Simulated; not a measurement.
# C2H6ClHfIO2: a spread of methods and bases

How do the results and run time of C2H6ClHfIO2 respond when the settings are drawn wide?

Computed with an electronic-structure code, Gaussian basis. Level: the settings change from run to run.

2 further runs of the same task are left out: 1 for a known fault of the program, 1 that didn't finish.

## Step 1: The relaxed structure

The geometry comes from an earlier relaxation with PBE0-D4 in a triple-zeta def2 set; it is a stationary point, not always the lowest conformer. Hf, I take a core potential in def2 sets; no spin-orbit term is included.

SMILES `C[O][Hf]([Cl])([I])[O]C`, 13 atoms, charge 0, spin multiplicity 1.

Atoms are counted from 1 here; the program's logs count them from 0.

Bond lengths: C1–O2 1.392 Å, C1–H8 1.094 Å, C1–H9 1.094 Å, C1–H10 1.094 Å, O2–Hf3 1.888 Å, Hf3–Cl4 2.360 Å, Hf3–I5 2.740 Å, Hf3–O6 1.888 Å, O6–C7 1.392 Å, C7–H11 1.094 Å, C7–H12 1.094 Å, C7–H13 1.094 Å. Angles: O2–C1–H8 110.5°, O2–C1–H9 110.0°, O2–C1–H10 110.1°, H8–C1–H9 108.8°, H8–C1–H10 108.8°, H9–C1–H10 108.7°, C1–O2–Hf3 174.8°, O2–Hf3–Cl4 108.9°, O2–Hf3–I5 108.5°, O2–Hf3–O6 109.9°, Cl4–Hf3–I5 112.2°, Cl4–Hf3–O6 108.9°, I5–Hf3–O6 108.5°, Hf3–O6–C7 174.8°, O6–C7–H11 109.9°, O6–C7–H12 110.5°, O6–C7–H13 110.1°, H11–C7–H12 108.8° and more.

## Step 2: RPBE/x2c-TZVPPall

Options: a point charge of 1.00 e beside it.

Input file in.yaml:

```yaml
crystal:
  periodic: [false, false, false]
  atoms:
    - {symbol: C, position_ang: [0.032895, -2.343345, 1.342765]}
    - {symbol: O, position_ang: [-0.574177, -1.266477, 0.702366]}
    - {symbol: Hf, position_ang: [-1.240018, 0.252479, -0.199521]}
    - {symbol: Cl, position_ang: [-2.496787, -0.459019, -2.066352]}
    - {symbol: I, position_ang: [-2.743074, 1.720943, 1.559437]}
    - {symbol: O, position_ang: [0.194507, 1.321957, -0.801363]}
    - {symbol: C, position_ang: [1.330406, 2.025784, -1.192337]}
    - {symbol: H, position_ang: [1.121807, -2.272154, 1.264443]}
    - {symbol: H, position_ang: [-0.243640, -2.352648, 2.400876]}
    - {symbol: H, position_ang: [-0.292174, -3.282721, 0.886716]}
    - {symbol: H, position_ang: [1.271484, 3.057569, -0.834415]}
    - {symbol: H, position_ang: [2.230672, 1.561095, -0.779371]}
    - {symbol: H, position_ang: [1.408110, 2.036547, -2.283243]}
basis:
  gaussian: {orbitals: x2c-TZVPPall, point_charges: [{charge: 1.00, position_ang: [6.991, -0.396, -0.468]}]}
hamiltonian: {xc: {name: RPBE}}
output: {forces: true}
```

Command:

```sh
$ dft run in.yaml --threads 2 --pin off --events-out ev --progress --plain --max-ram 20480MiB --backend cuda --devices 0, --max-vram 18GiB
```

The log of the run (excerpt; [...] marks lines left out):

```text
Functional definition: RPBE
  name "RPBE"
  cite "Hammer, Hansen & Nørskov, Phys. Rev. B 59, 7413 (1999) doi:10.1103/PhysRevB.59.7413"
  cite "Perdew, Burke & Ernzerhof, Phys. Rev. Lett. 77, 3865 (1996) doi:10.1103/PhysRevLett.77.3865"
[...]
2599 factors; their error is unknown
[...]
mean field -622841.86874385 eV, -22889.0164989548 hartree, gradient 3.4e-5 eV, S^2 0.000000; 0 other end points of the search recorded, 0 dependent functions left out
[...]
reference -622841.86881986 eV, -22889.0165017480 hartree; 88, 88 occupied and 319, 319 virtual orbitals, 2599 factors
Total energy: -622841.86881986 eV, -22889.0165017480 hartree
Relativity: scalar
Atom 0 at     0.032895    -2.343345     1.342765 Å, force     0.040838    -0.271925     0.166356 eV/Å
Atom 1 at    -0.574177    -1.266477     0.702366 Å, force    -0.076046     0.251240    -0.164786 eV/Å
Atom 2 at    -1.240018     0.252479    -0.199521 Å, force    -0.692548     0.010810     0.011317 eV/Å
Atom 3 at    -2.496787    -0.459019    -2.066352 Å, force     0.004695    -0.023977    -0.054277 eV/Å
Atom 4 at    -2.743074     1.720943     1.559437 Å, force    -0.014216     0.038068     0.046782 eV/Å
Atom 5 at     0.194507     1.321957    -0.801363 Å, force     0.049198    -0.029949    -0.006915 eV/Å
Atom 6 at     1.330406     2.025784    -1.192337 Å, force    -0.000130     0.160597    -0.103340 eV/Å
Atom 7 at     1.121807    -2.272154     1.264443 Å, force     0.335992    -0.016513     0.002805 eV/Å
Atom 8 at    -0.243640    -2.352648     2.400876 Å, force    -0.045031    -0.036600     0.270093 eV/Å
Atom 9 at    -0.292174    -3.282721     0.886716 Å, force    -0.058447    -0.258590    -0.087572 eV/Å
Atom 10 at     1.271484     3.057569    -0.834415 Å, force     0.038543     0.272846     0.075981 eV/Å
Atom 11 at     2.230672     1.561095    -0.779371 Å, force     0.341896    -0.129169     0.142161 eV/Å
Atom 12 at     1.408110     2.036547    -2.283243 Å, force     0.056552     0.035033    -0.296142 eV/Å
Dipole moment:     0.519466    -0.151196     0.125389 e Å
```

Run time: 5.5 s. Hardware: 1 × H100 (card shared with other runs) with 2 threads of AMD EPYC 7R13, shared host; peak host memory 0.96 GiB.

Largest force 0.693 eV/Å, dipole 2.67 D.

## Step 3: r2SCAN0/ANO-RCC-VTZP

Set apart from the defaults: atoms shaken by 0.15 Å.

Input file in.yaml:

```yaml
crystal:
  periodic: [false, false, false]
  atoms:
    - {symbol: C, position_ang: [0.000157, -2.561355, 1.203400]}
    - {symbol: O, position_ang: [-0.705286, -1.259451, 0.847451]}
    - {symbol: Hf, position_ang: [-0.918098, 0.116610, -0.100915]}
    - {symbol: Cl, position_ang: [-2.445645, -0.645506, -2.203339]}
    - {symbol: I, position_ang: [-2.859992, 1.588140, 1.594230]}
    - {symbol: O, position_ang: [0.393228, 1.263525, -0.796106]}
    - {symbol: C, position_ang: [1.171845, 1.787747, -1.192732]}
    - {symbol: H, position_ang: [0.978011, -2.432352, 1.148305]}
    - {symbol: H, position_ang: [-0.376399, -2.199405, 2.705803]}
    - {symbol: H, position_ang: [-0.548937, -3.388455, 1.023844]}
    - {symbol: H, position_ang: [1.463827, 3.315234, -0.539562]}
    - {symbol: H, position_ang: [2.329767, 1.674590, -0.727961]}
    - {symbol: H, position_ang: [1.257690, 2.204876, -2.309172]}
basis:
  gaussian: {orbitals: ANO-RCC-VTZP}
hamiltonian: {xc: {name: r2SCAN0}}
```

Launched as before.

The log of the run (excerpt; [...] marks lines left out):

```text
Functional definition: r2SCAN0
  name "r2SCAN0"
  cite "Bursch, Neugebauer, Ehlert & Grimme, J. Chem. Phys. 156, 134105 (2022) doi:10.1063/5.0086040"
  cite "Furness, Kaplan, Ning, Perdew & Sun, J. Phys. Chem. Lett. 11, 8208 (2020) doi:10.1021/acs.jpclett.0c02405"
  cite "Furness, Kaplan, Ning, Perdew & Sun, J. Phys. Chem. Lett. 11, 9248 (2020) doi:10.1021/acs.jpclett.0c03077"
  parent r2scan
[...]
3635 factors; their error is unknown
[...]
mean field -622798.32579825 eV, -22887.4163252185 hartree, gradient 6.7e-5 eV, S^2 0.000000; 0 other end points of the search recorded, 0 dependent functions left out
reference -622798.32582833 eV, -22887.4163263238 hartree; 88, 88 occupied and 322, 322 virtual orbitals, 3635 factors
Total energy: -622798.32582833 eV, -22887.4163263238 hartree
Relativity: scalar
```

Run time: 11 s. Hardware: 1 × H100 (card shared with other runs) with 2 threads of AMD EPYC 7R13, shared host; peak host memory 1.4 GiB.

## Step 4: B97/def2-SVP

Input file in.yaml:

```yaml
crystal:
  periodic: [false, false, false]
  atoms:
    - {symbol: C, position_ang: [0.032895, -2.343345, 1.342765]}
    - {symbol: O, position_ang: [-0.574177, -1.266477, 0.702366]}
    - {symbol: Hf, position_ang: [-1.240018, 0.252479, -0.199521]}
    - {symbol: Cl, position_ang: [-2.496787, -0.459019, -2.066352]}
    - {symbol: I, position_ang: [-2.743074, 1.720943, 1.559437]}
    - {symbol: O, position_ang: [0.194507, 1.321957, -0.801363]}
    - {symbol: C, position_ang: [1.330406, 2.025784, -1.192337]}
    - {symbol: H, position_ang: [1.121807, -2.272154, 1.264443]}
    - {symbol: H, position_ang: [-0.243640, -2.352648, 2.400876]}
    - {symbol: H, position_ang: [-0.292174, -3.282721, 0.886716]}
    - {symbol: H, position_ang: [1.271484, 3.057569, -0.834415]}
    - {symbol: H, position_ang: [2.230672, 1.561095, -0.779371]}
    - {symbol: H, position_ang: [1.408110, 2.036547, -2.283243]}
basis:
  gaussian: {orbitals: def2-SVP}
hamiltonian: {xc: {name: B97}}
output: {forces: true}
```

Command:

```sh
$ dft run in.yaml --threads 2 --pin off --events-out ev --progress --plain --max-ram 20480MiB --backend cpu
```

The log of the run (excerpt; [...] marks lines left out):

```text
Functional definition: B97
  name "B97"
  cite "Becke, J. Chem. Phys. 107, 8554 (1997) doi:10.1063/1.475007"
[...]
      + integral(e_c_pw_opposite_spin*poly(b97_u_opposite, cos0, cos1, cos2))
1674 factors; integrals over basis functions are off by at most 1.5e-3 eV
[...]
mean field -28192.20965003 eV, -1036.0445952727 hartree, gradient 2.4e-5 eV, S^2 0.000000; 0 other end points of the search recorded, 0 dependent functions left out
[...]
reference -28192.20969447 eV, -1036.0445969057 hartree; 44, 44 occupied and 118, 118 virtual orbitals, 1674 factors
Total energy: -28192.20969447 eV, -1036.0445969057 hartree
Atom 0 at     0.032895    -2.343345     1.342765 Å, force    -0.097221     0.171983    -0.108152 eV/Å
Atom 1 at    -0.574177    -1.266477     0.702366 Å, force     0.120368    -0.280118     0.176509 eV/Å
[...]
Atom 3 at    -2.496787    -0.459019    -2.066352 Å, force    -0.192409    -0.115831    -0.297545 eV/Å
Atom 4 at    -2.743074     1.720943     1.559437 Å, force    -0.128216     0.129143     0.156612 eV/Å
Atom 5 at     0.194507     1.321957    -0.801363 Å, force     0.266214     0.207340    -0.108807 eV/Å
Atom 6 at     1.330406     2.025784    -1.192337 Å, force    -0.184825    -0.118093     0.060583 eV/Å
Atom 7 at     1.121807    -2.272154     1.264443 Å, force     0.379570    -0.013807    -0.002718 eV/Å
Atom 8 at    -0.243640    -2.352648     2.400876 Å, force    -0.072248    -0.040283     0.368923 eV/Å
Atom 9 at    -0.292174    -3.282721     0.886716 Å, force    -0.088673    -0.346760    -0.128524 eV/Å
Atom 10 at     1.271484     3.057569    -0.834415 Å, force     0.018769     0.361956     0.103538 eV/Å
Atom 11 at     2.230672     1.561095    -0.779371 Å, force     0.336130    -0.126993     0.120723 eV/Å
Atom 12 at     1.408110     2.036547    -2.283243 Å, force     0.062360     0.029328    -0.372389 eV/Å
Dipole moment:     0.876164    -0.222727     0.064239 e Å
```

Run time: 15 s. Hardware: 2 threads of AMD EPYC 7R13, shared host.

Largest force 0.444 eV/Å, dipole 4.35 D.

## Step 5: PBEsol/def2-SVP

Set apart from the defaults: charge -1, multiplicity 2, restricted open-shell orbitals, atoms shaken by 0.03 Å, a point charge of 0.50 e beside it, D3(BJ) dispersion, high accuracy.

Input file in.yaml:

```yaml
crystal:
  periodic: [false, false, false]
  atoms:
    - {symbol: C, position_ang: [0.055432, -2.335185, 1.342572]}
    - {symbol: O, position_ang: [-0.567275, -1.275268, 0.730350]}
    - {symbol: Hf, position_ang: [-1.242356, 0.264800, -0.192185]}
    - {symbol: Cl, position_ang: [-2.504678, -0.442098, -2.029957]}
    - {symbol: I, position_ang: [-2.769198, 1.737179, 1.631987]}
    - {symbol: O, position_ang: [0.184852, 1.349512, -0.769367]}
    - {symbol: C, position_ang: [1.370169, 1.991516, -1.230833]}
    - {symbol: H, position_ang: [1.139132, -2.288776, 1.283547]}
    - {symbol: H, position_ang: [-0.234422, -2.313382, 2.385901]}
    - {symbol: H, position_ang: [-0.270669, -3.230458, 0.917415]}
    - {symbol: H, position_ang: [1.291196, 3.025570, -0.897925]}
    - {symbol: H, position_ang: [2.244533, 1.545548, -0.758849]}
    - {symbol: H, position_ang: [1.406215, 2.006370, -2.295289]}
basis:
  gaussian: {orbitals: def2-SVP, point_charges: [{charge: 0.50, position_ang: [6.637, 0.692, 0.370]}]}
total_charge: -1
magnetization: {spin_polarized: false, initial_magnetization: 1}
hamiltonian: {xc: {name: PBEsol}, dispersion: d3bj}
accuracy: high
output: {forces: true}
```

Launched as before.

The log of the run (excerpt; [...] marks lines left out):

```text
Functional definition: PBEsol
  name "PBEsol"
  cite "Perdew et al., Phys. Rev. Lett. 100, 136406 (2008) doi:10.1103/PhysRevLett.100.136406"
  cite "Perdew, Burke & Ernzerhof, Phys. Rev. Lett. 77, 3865 (1996) doi:10.1103/PhysRevLett.77.3865"
  parent pbesol
[...]
3795 factors; integrals over basis functions are off by at most 3.0e-8 eV
[...]
mean field -28130.76343674 eV, -1033.7864885837 hartree, gradient 2.6e-8 eV, S^2 0.750000; 12 other end points of the search recorded, 0 dependent functions left out
[...]
reference -28130.76344343 eV, -1033.7864888298 hartree; 45, 44 occupied and 117, 118 virtual orbitals, 3795 factors
Total energy: -28130.93277580 eV, -1033.7927116796 hartree
Atom 0 at     0.055432    -2.335185     1.342572 Å, force    -0.231296     2.173673     0.390887 eV/Å
Atom 1 at    -0.567275    -1.275268     0.730350 Å, force    -0.263204     0.590379    -0.285912 eV/Å
[...]
Atom 3 at    -2.504678    -0.442098    -2.029957 Å, force    -1.327532    -0.153637    -0.890905 eV/Å
Atom 4 at    -2.769198     1.737179     1.631987 Å, force    -0.743282     0.334079     0.220047 eV/Å
Atom 5 at     0.184852     1.349512    -0.769367 Å, force     1.479262     0.937814    -0.665370 eV/Å
Atom 6 at     1.370169     1.991516    -1.230833 Å, force    -2.326290    -0.489527     1.922850 eV/Å
Atom 7 at     1.139132    -2.288776     1.283547 Å, force     1.099068     0.160161    -0.140308 eV/Å
Atom 8 at    -0.234422    -2.313382     2.385901 Å, force    -0.093021    -0.260517     1.234807 eV/Å
Atom 9 at    -0.270669    -3.230458     0.917415 Å, force    -0.762846    -2.504306    -1.090024 eV/Å
Atom 10 at     1.291196     3.025570    -0.897925 Å, force     0.198875     0.982864     0.279924 eV/Å
Atom 11 at     2.244533     1.545548    -0.758849 Å, force     0.814117    -0.513862     0.169017 eV/Å
Atom 12 at     1.406215     2.006370    -2.295289 Å, force     0.218158    -0.312650    -1.820918 eV/Å
Dipole moment:    -0.185378     0.047194     0.197292 e Å
```

Run time: 51 s. Hardware: 2 threads of AMD EPYC 7R13, shared host; peak memory 0.97 GiB.

Largest force 3.058 eV/Å.

(Part 1 of 2 ends here.)
